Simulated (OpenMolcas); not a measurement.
**Ir⁶⁺ among point charges: CASSCF and CASPT2 levels and susceptibility**

How does a field of 6 point charges split the states of Ir⁶⁺, and what χT follows?

The numbers are computed with OpenMolcas 26.06 (state-averaged CASSCF and CASPT2, spin-orbit coupling by RASSI with atomic mean-field integrals), except any that are marked as measured or tabulated.

## (1) Starting point

* Species: Ir⁶⁺ (iridium, Z = 77, 71 electrons)
* Basis: ANO-RCC-VDZP [7s6p4d2f], 59 functions
* Scalar Hamiltonian: DKH2, point nucleus
* Inactive shells: 1s 2s 2p 3s 3p 3d 4s 4p 4d 4f 5s 5p
* Active space: 3 electrons in 5 orbitals (5d)
* Some configurations of this space: 5d3
* Orbitals: optimised for each spin and parity, averaged over all roots

Outer shells as boxes (Hund's rule):

5d3
```
5d [↑ ][↑ ][↑ ][  ][  ]
```

The ion sits among 6 point charges of -1.7 e arranged as a tetragonal octahedron (D4h), 1.94 Å from the ion, with the axial distance 1.804 Å.

Each step is its own input file, run in one work folder so that later steps find the files of earlier ones. Labels, J, g values, rates, χT and fits are worked out afterwards by a script from the matrices that RASSI stores. The input lists half of the charges; inversion (Group=XYZ) makes the rest.

## (2) Basis and integrals

Input file a.inp:

```
&GATEWAY
Coord
1

Ir 0.0 0.0 0.0
Basis=ANO-RCC-VDZP
Group=XYZ
NoMove
AngMom=0.0 0.0 0.0
AMFI
XField
3 Angstrom 0
1.940000 0.000000 0.000000 -1.700000
0.000000 1.940000 0.000000 -1.700000
0.000000 0.000000 1.804200 -1.700000
&SEWARD
```

Run with:

```
> OMP_NUM_THREADS=1 MOLCAS_MEM=1689 MOLCAS_PROJECT=a pymolcas a.inp > a.log
```

The log of the run:

```text
Basis set label: IR.ANO-RCC...7S6P4D2F.

      Electronic valence basis set:
      ------------------
      Associated Effective Charge  77.000000 au
      Associated Actual Charge     77.000000 au
      Nuclear Model: Point charge

      Shell  nPrim  nBasis  Cartesian Spherical Contaminant
         s      24       7        X
         p      21       6        X
         d      15       4                 X
         f      11       2                 X
                  Relativistic Douglas-Kroll-Hess integrals:
                    - DKH order of Hamiltonian: 2
                    - DKH order of Properties : 0
                  Atomic mean-field integrals
```

## (3) CASSCF: quartets of even parity, 10 roots

Input file a.inp:

```
&RASSCF
FileOrb=start.orb
Symmetry=1
Spin=4
nActEl=3 0 0
Inactive=15 19
Ras2=5 0
CIRoot=10 10 1
SDav=10
CIMx=300
Iter=120 100
PrWF=0.3
OrbListing=Nothing
MaxOrb=0
>>> COPY $Project.JobIph JOB001
```

start.orb holds the contracted functions of the basis, ordered by shell, or the orbitals of the step before.

The log of the run (excerpt; [...] marks lines left out):

```text
[...]
      Number of active orbitals                  5
[...]
      Spin quantum number                      1.5
[...]
      Active orbitals                            5   0
[...]
      Number of CSFs                            10
      Number of root(s) required                10
[...]
      Convergence after  7 iterations
[...]
      Natural orbitals and occupation numbers for root  1
      sym 1:   1.000000   1.000000  -0.000000   1.000000   0.000000
      Natural orbitals and occupation numbers for root  2
      sym 1:   0.000000  -0.000000   1.000000   1.000000   1.000000
      Natural orbitals and occupation numbers for root  3
      sym 1:   0.979225   0.979225   0.020775   0.020775   1.000000
::    RASSCF root number  1 Total energy: -17819.66038803
::    RASSCF root number  2 Total energy: -17819.62804874
::    RASSCF root number  3 Total energy: -17819.62507404
[...]
::    RASSCF root number  7 Total energy: -17819.59727838
::    RASSCF root number  8 Total energy: -17819.54813157
::    RASSCF root number  9 Total energy: -17819.54813157
::    RASSCF root number 10 Total energy: -17819.53667901
```

## (4) Reference wave functions, doublets of even parity, 40 roots

Input file a.inp:

```
&RASSCF
FileOrb=start.orb
Symmetry=1
Spin=2
nActEl=3 0 0
Inactive=15 19
Ras2=5 0
CIRoot=40 40 1
SDav=40
CIMx=300
Iter=120 100
PrWF=0.3
OrbListing=Nothing
MaxOrb=0
>>> COPY $Project.JobIph JOB002
```

The log of the run (excerpt; [...] marks lines left out):

```text
[...]
      Number of active orbitals                  5
[...]
      Spin quantum number                      0.5
[...]
      Active orbitals                            5   0
[...]
      Number of CSFs                            40
      Number of root(s) required                40
[...]
      Convergence after  7 iterations
[...]
      Natural orbitals and occupation numbers for root  1
      sym 1:   1.037402   0.023714   0.929515   0.929515   0.079854
      Natural orbitals and occupation numbers for root  2
      sym 1:   0.937728   0.048106   0.987069   0.987069   0.040028
      Natural orbitals and occupation numbers for root  3
      sym 1:   1.441414   0.015933   0.073452   0.952717   0.516483
::    RASSCF root number  1 Total energy: -17819.57803083
::    RASSCF root number  2 Total energy: -17819.57631831
::    RASSCF root number  3 Total energy: -17819.57537928
[...]
::    RASSCF root number 27 Total energy: -17819.47689720
::    RASSCF root number 28 Total energy: -17819.47310782
::    RASSCF root number 29 Total energy: -17819.46152447
::    RASSCF root number 30 Total energy: -17819.46152447
```

## (5) RASSI: spin-orbit coupling between the states

Input file a.inp:

```
&RASSI
NrOfJobIphs=2 10 40
1 2 3 4 5 6 7 8 9 10
1 2 3 4 5 6 7 8 9 10 11 12 13 14 15 16 17 18 19 20 21 22 23 24 25 26 27
28 29 30 31 32 33 34 35 36 37 38 39 40
IphNames
JOB001
JOB002
EJob
SpinOrbit
DIPRint=1.0
SOCoupling=1000.0
Subsets=2
Property=9
'ANGMOM' 1 'ANGMOM' 2 'ANGMOM' 3 'MLTPL  1' 1 'MLTPL  1' 2 'MLTPL  1' 3
'AMFI' 1 'AMFI' 2 'AMFI' 3
SOProperty=3
'ANGMOM' 1 'ANGMOM' 2 'ANGMOM' 3
```

The log of the run (excerpt; [...] marks lines left out):

```text
SPIN-FREE ENERGIES:
  (Shifted by EMIN (a.u.) =     -17819.6603880291)
 SF State       Relative EMIN(au)   Rel lowest level(eV)    D:o, cm**(-1)      L_eff
     1             0.0000000000        0.0000000000              0.0000         3.0
     2             0.0323392925        0.8799969791           7097.6543         3.0
     3             0.0353139933        0.9609427108           7750.5257         2.9
     4             0.0353139933        0.9609427108           7750.5257         2.9
     5             0.0605396190        1.6473669555          13286.9106         2.8
     6             0.0605396190        1.6473669555          13286.9106         2.8
     7             0.0631096541        1.7173011725          13850.9681         3.0
    11             0.0823572032        2.2410536651          18075.3168         4.0
    12             0.0840697177        2.2876535590          18451.1703         4.0
    13             0.0850087495        2.3132059174          18657.2640         4.0
[...]
Eigenvalues of complex Hamiltonian:
   -----------------------------------
  (Shifted by EMIN (a.u.) =     -17819.6603880291)
 SO State       Relative EMIN(au)   Rel lowest level(eV)    D:o, cm**(-1)     J-value
     1            -0.0459606871        0.0000000000              0.0000         1.7
     2            -0.0459606871        0.0000000000              0.0000         1.7
     3            -0.0416080753        0.1184406010            955.2879         1.3
     4            -0.0416080753        0.1184406010            955.2879         1.3
     5            -0.0051640669        1.1101325904           8953.8232         2.4
     6            -0.0051640669        1.1101325904           8953.8232         2.4
     7            -0.0021741413        1.1914926107           9610.0360         1.7
     8            -0.0021741413        1.1914926107           9610.0360         1.7
     9             0.0074457472        1.4532631130          11721.3575         2.1
    10             0.0074457472        1.4532631130          11721.3575         2.1
    11             0.0198490142        1.7907732028          14443.5599         2.9
[...]
```

These steps took 9.4 s in all on 1 thread, shared host.

States without spin-orbit coupling:

| state | degeneracy | E (cm-1) | free-ion L (%) |
| --- | --- | --- | --- |
| 4B1 | 1 | 0 | F (100) |
| 4B2 | 1 | 7098 | F (100) |
| 4E | 2 | 7751 | F (96) |
| 4E | 2 | 13287 | F (88) |
| 4A2 | 1 | 13851 | F (100) |
| 2B1 | 1 | 18075 | G (71) |
| 2A1 | 1 | 18451 | G (70) |
| 2E | 2 | 18657 | G (48) |
| 2A2 | 1 | 19136 | G (58) |
| 2A1 | 1 | 23819 | G (99) |
| 2E | 2 | 24024 | G (43) |
| 2B2 | 1 | 24157 | G (67) |
| 4E | 2 | 24637 | P (84) |
| 2E | 2 | 25111 | H (56) |
| 2B2 | 1 | 26633 | H (70) |
| 4A2 | 1 | 27151 | P (100) |
| 2A2 | 1 | 27295 | P (44) |
| 2A1 | 1 | 28976 | H (53) |
| 2E | 2 | 29029 | H (56) |
| 2B1 | 1 | 29718 | D (50) |
| 2E | 2 | 30693 | P (43) |
| 2A2 | 1 | 33840 | H (79) |
| 2A2 | 1 | 34203 | H (60) |
| 2E | 2 | 34740 | H (41) |

With spin-orbit coupling:

| E (cm-1) | Degeneracy | Label | 2S+1 | g |
| --- | --- | --- | --- | --- |
| 0.0 | 2 | E1/2 | 4 | 1.01 1.01 1.11 |
| 955.3 | 2 | E3/2 | 4 | 1.02 1.18 1.18 |
| 8954 | 2 | E1/2 | 4 | 1.42 3.18 3.18 |
| 9610 | 2 | E3/2 | 4 | 1.65 1.65 4.45 |
| 11721 | 2 | E3/2 | 4 | 0.10 0.10 1.41 |
| 14444 | 2 | E1/2 | 4 | 0.20 3.61 3.61 |
| 15657 | 2 | E1/2 | 4 | 0.63 0.63 7.37 |
| 16642 | 2 | E3/2 | 4 | 1.61 2.59 2.59 |
| 17446 | 2 | E3/2 | 4 | 2.31 2.31 3.76 |
| 18251 | 2 | E1/2 | 2 | 1.42 2.99 2.99 |
| 19220 | 2 | E3/2 | 4 | 1.06 1.06 2.24 |
| 19939 | 2 | E3/2 | 4 | 1.87 1.87 2.92 |
| 20153 | 2 | E1/2 | 2 | 0.36 2.52 2.52 |
| 22499 | 2 | E1/2 | 4 | 2.43 4.15 4.15 |
| 23352 | 2 | E1/2 | 2 | 0.09 0.09 4.84 |
| 24732 | 2 | E1/2 | 2 | 0.38 0.61 0.61 |
| 24857 | 2 | E3/2 | 2 | 1.19 1.19 2.07 |
| 28514 | 2 | E3/2 | 4 | 1.51 2.23 2.23 |
| 29929 | 2 | E1/2 | 4 | 1.93 2.25 2.25 |
| 30348 | 2 | E1/2 | 2 | 0.47 0.47 5.40 |
| 31041 | 2 | E1/2 | 2 | 0.44 0.44 5.48 |
| 31268 | 2 | E3/2 | 4 | 2.20 2.80 2.80 |
| 32508 | 2 | E3/2 | 2 | 0.14 0.97 0.97 |
| 33002 | 2 | E1/2 | 2 | 0.67 0.67 0.76 |

The table of states holds 24 of 37 computed; the rest, higher up, is left out. Principal g values are given for doublets only; a zero marks a field direction without first-order Zeeman splitting.

Powder χT (cm³ K/mol): 0.10 at 2 K, 0.10 at 5 K, 0.10 at 10 K, 0.10 at 20 K, 0.11 at 50 K, 0.11 at 100 K, 0.11 at 150 K, 0.12 at 200 K, 0.12 at 250 K, 0.13 at 300 K.

Orbitals of the lowest block (energies include the constant potential of the surroundings):

```csv
shell,space,energy (hartree),mean occupation,⟨r²⟩ (bohr²)
1s,inactive,-2806.4612,2.000,0.000388
2s,inactive,-496.9172,2.000,0.00633
2p,inactive,-433.7853,6.000,0.00529
3s,inactive,-118.8094,2.000,0.0413
3p,inactive,-99.9048,6.000,0.0421
3d,inactive,-78.0857,10.000,0.0352
4s,inactive,-26.7744,2.000,0.203
4p,inactive,-20.4275,6.000,0.229
4d,inactive,-12.2743,10.000,0.264
4f,inactive,-3.2117,14.000,0.337
5s,inactive,-4.3178,2.000,1.08
5p,inactive,-2.4812,6.000,1.35
5d,RAS2,,3.000,2.20
```

## (6) CASPT2: IPEA 0.25, imaginary shift 0.1 (closed shells correlated: 5s 5p)

Input file a.inp:

```
>>> COPY JOB001 $Project.JobIph
&CASPT2
Multistate=10 1 2 3 4 5 6 7 8 9 10
NoMult
Frozen=14 16
IPEA=0.25
Imaginary=0.1
MaxIter=60
WThr=0.0 0.3 0.05
PrWF=0.5
NoMix
>>> COPY JOB002 $Project.JobIph
&CASPT2
Multistate=40 1 2 3 4 5 6 7 8 9 10 11 12 13 14 15 16 17 18 19 20 21 22
23 24 25 26 27 28 29 30 31 32 33 34 35 36 37 38 39 40
NoMult
Frozen=14 16
IPEA=0.25
Imaginary=0.1
MaxIter=60
WThr=0.0 0.3 0.05
PrWF=0.5
NoMix
```

The log of the run:

```text
Orbital specifications:
      -----------------------

      Symmetry species                           1   2
                                                ag  au
      Frozen orbitals                           14  16
      Inactive orbitals                          1   3
      Active orbitals                            5   0
      Secondary orbitals                         7  13
      Deleted orbitals                           0   0
      Number of basis functions                 27  32
Type of calculation                        SS-CASPT2
      Fock operator                              state-specific
      IPEA shift                                 0.25
      Real shift                                 0.00
      Imaginary shift                            0.10
      The input orbitals will be transformed to quasi-canonical
Reference energy:      -17819.6603880291
      E2 (Non-variational):      -0.1374031004
      Shift correction:          -0.0000486862
      E2 (Variational):          -0.1374517866
      Total energy:          -17819.7978398157
      Residual norm:              0.0000002145
      Reference weight:           0.97544
      Contributions to the CASPT2 correlation energy
      Active & Virtual Only:         -0.0089232632
      One Inactive Excited:          -0.0636614523
      Two Inactive Excited:          -0.0648183849
Reference energy:      -17819.6280487366
      E2 (Non-variational):      -0.1370290953
      Shift correction:          -0.0000484318
      E2 (Variational):          -0.1370775270
      Total energy:          -17819.7651262637
      Residual norm:              0.0000001804
      Reference weight:           0.97552
      Contributions to the CASPT2 correlation energy
      Active & Virtual Only:         -0.0087521248
      One Inactive Excited:          -0.0635828127
      Two Inactive Excited:          -0.0646941578
::    CASPT2 Root  1     Total energy: -17819.79783982
::    CASPT2 Root  2     Total energy: -17819.76512626
::    CASPT2 Root  3     Total energy: -17819.76271357
::    CASPT2 Root  4     Total energy: -17819.76271357
::    CASPT2 Root  5     Total energy: -17819.73965595
::    CASPT2 Root  6     Total energy: -17819.73965595
::    CASPT2 Root  7     Total energy: -17819.73546230
::    CASPT2 Root  8     Total energy: -17819.69229839
::    CASPT2 Root  9     Total energy: -17819.69229841
::    CASPT2 Root 10     Total energy: -17819.68210988
Orbital specifications:
      -----------------------

      Symmetry species                           1   2
                                                ag  au
      Frozen orbitals                           14  16
      Inactive orbitals                          1   3
      Active orbitals                            5   0
      Secondary orbitals                         7  13
      Deleted orbitals                           0   0
      Number of basis functions                 27  32
Type of calculation                        SS-CASPT2
      Fock operator                              state-specific
      IPEA shift                                 0.25
      Real shift                                 0.00
      Imaginary shift                            0.10
      The input orbitals will be transformed to quasi-canonical
Reference energy:      -17819.5780308260
      E2 (Non-variational):      -0.1434408088
      Shift correction:          -0.0000586379
      E2 (Variational):          -0.1434994467
      Total energy:          -17819.7215302727
      Residual norm:              0.0000001448
      Reference weight:           0.97352
      Contributions to the CASPT2 correlation energy
      Active & Virtual Only:         -0.0116500740
      One Inactive Excited:          -0.0656549668
      Two Inactive Excited:          -0.0661357679
Reference energy:      -17819.5763183115
      E2 (Non-variational):      -0.1438049504
      Shift correction:          -0.0000601808
      E2 (Variational):          -0.1438651312
      Total energy:          -17819.7201834427
      Residual norm:              0.0000001400
      Reference weight:           0.97332
      Contributions to the CASPT2 correlation energy
      Active & Virtual Only:         -0.0116735730
      One Inactive Excited:          -0.0661086877
      Two Inactive Excited:          -0.0660226896
::    CASPT2 Root  1     Total energy: -17819.72153027
::    CASPT2 Root  2     Total energy: -17819.72018344
::    CASPT2 Root  3     Total energy: -17819.71830471
::    CASPT2 Root  4     Total energy: -17819.71830471
::    CASPT2 Root  5     Total energy: -17819.71686219
::    CASPT2 Root  6     Total energy: -17819.69637481
::    CASPT2 Root  7     Total energy: -17819.69648336
::    CASPT2 Root  8     Total energy: -17819.69648336
::    CASPT2 Root  9     Total energy: -17819.69624346
::    CASPT2 Root 10     Total energy: -17819.68845603
::    CASPT2 Root 11     Total energy: -17819.68845603
::    CASPT2 Root 12     Total energy: -17819.68269110
::    CASPT2 Root 13     Total energy: -17819.68124709
::    CASPT2 Root 14     Total energy: -17819.67400691
::    CASPT2 Root 15     Total energy: -17819.67135876
::    CASPT2 Root 16     Total energy: -17819.67135876
::    CASPT2 Root 17     Total energy: -17819.67171729
::    CASPT2 Root 18     Total energy: -17819.66713139
::    CASPT2 Root 19     Total energy: -17819.66713139
::    CASPT2 Root 20     Total energy: -17819.64708652
::    CASPT2 Root 21     Total energy: -17819.64931293
::    CASPT2 Root 22     Total energy: -17819.64740735
::    CASPT2 Root 23     Total energy: -17819.64740736
::    CASPT2 Root 24     Total energy: -17819.63446814
::    CASPT2 Root 25     Total energy: -17819.63446814
::    CASPT2 Root 26     Total energy: -17819.62896870
::    CASPT2 Root 27     Total energy: -17819.61931264
::    CASPT2 Root 28     Total energy: -17819.61981035
::    CASPT2 Root 29     Total energy: -17819.61322898
::    CASPT2 Root 30     Total energy: -17819.61322898
```

This run: 3.6 s of run time, 1 thread, shared host.

SS-CASPT2: lowest energy less the reference's lowest, -0.1375 hartree; reference weights 0.969 to 0.976.

States without spin-orbit coupling:

```csv
state,degeneracy,E (cm-1),free-ion L (%)
4B1,1,0,F (100)
4B2,1,7180,F (100)
4E,2,7709,F (96)
4E,2,12770,F (88)
4A2,1,13690,F (100)
2B1,1,16748,G (71)
2A1,1,17044,G (70)
2E,2,17456,G (48)
2A2,1,17773,G (58)
2E,2,22245,G (43)
2A1,1,22269,G (99)
2B2,1,22298,G (67)
4E,2,23164,P (84)
2E,2,24007,H (56)
2B2,1,25272,H (70)
4A2,1,25400,P (100)
2A2,1,25589,P (44)
2A1,1,27178,H (53)
2B1,1,27681,D (50)
2E,2,27759,H (56)
2E,2,28687,P (43)
2A2,1,32598,H (60)
2E,2,33016,H (41)
2A2,1,33087,H (79)
```

With spin-orbit coupling:

```tsv
E (cm-1)	Degeneracy	Label	2S+1	g
0	2	E1/2	4	1.03 1.04 1.04
930	2	E3/2	4	1.09 1.14 1.14
9020	2	E1/2	4	1.30 3.17 3.17
9570	2	E3/2	4	1.71 1.71 4.30
11740	2	E3/2	4	0.19 0.19 1.39
14350	2	E1/2	4	0.51 3.56 3.56
15680	2	E1/2	4	0.53 0.53 7.46
16620	2	E3/2	4	1.46 2.84 2.84
16980	2	E3/2	4	2.23 2.23 2.84
17620	2	E1/2	2	1.55 3.01 3.01
18680	2	E3/2	4	1.27 1.79 1.79
19420	2	E1/2	2	0.03 2.19 2.19
19440	2	E3/2	4	1.27 1.27 2.75
21930	2	E1/2	4	2.34 3.71 3.71
22300	2	E1/2	2	0.16 0.16 5.25
23810	2	E1/2	2	0.43 1.18 1.18
23890	2	E3/2	2	1.47 1.47 2.20
27930	2	E3/2	4	1.96 1.96 2.07
29270	2	E1/2	2	1.35 1.51 1.51
29520	2	E1/2	4	0.20 0.20 5.44
30350	2	E1/2	2	1.30 1.30 4.62
30650	2	E3/2	4	2.41 2.41 2.62
31310	2	E3/2	2	0.16 0.65 0.65
32170	2	E1/2	2	0.41 1.32 1.32
```

Powder χT (cm³ K/mol): 0.10 at 2 K, 0.10 at 5 K, 0.10 at 10 K, 0.10 at 20 K, 0.10 at 50 K, 0.11 at 100 K, 0.11 at 150 K, 0.12 at 200 K, 0.12 at 250 K, 0.13 at 300 K.

## (7) The methods side by side

A. CASSCF
B. SS-CASPT2, IPEA 0.25, imaginary shift 0.1 (closed shells correlated: 5s 5p)

| method | ground state | first state of that spin (cm-1) | first gap with spin-orbit (cm-1) | χT at 300 K |
| --- | --- | --- | --- | --- |
| A | 4B1 | 4B2 7098 | 955.3 | 0.13 |
| B | 4B1 | 4B2 7180 | 934.8 | 0.13 |

## (8) Results

```
                                            quantity                                                                        value
                                              method  SS-CASPT2, IPEA 0.25, imaginary shift 0.1 (closed shells correlated: 5s 5p)
                              spin-free ground state                                              4B1, 1-fold in its orbital part
first state of the same spin within the active space                                                             4B2 at 7180 cm⁻¹
                                        lowest level                                            2-fold E1/2, g = 1.03, 1.04, 1.04
                                          next level                                                                   934.8 cm⁻¹
                                         χT at 300 K                                                               0.13 cm³ K/mol
                           effective moment at 300 K                                                                      1.00 μB
```

Cost by method:

```
                                              method  time of its own steps  time with the reference
                                           A. CASSCF                  9.4 s                    9.4 s
B. SS-CASPT2, IPEA 0.25, imaginary shift 0.1, +5s 5p                  3.6 s                     13 s
```

Times are of one thread on a shared host.

The spin-free ground state (4B1) comes to 100 % from free-ion F terms and keeps the highest spin of the shell. χT at 300 K is 0.13, against 1.88 cm³ K/mol for the spin alone, so spin-orbit coupling lowers it. The field of point charges can differ much from that of real complexes. Point charges carry no covalency, so the field is a model and not that of real ligands.
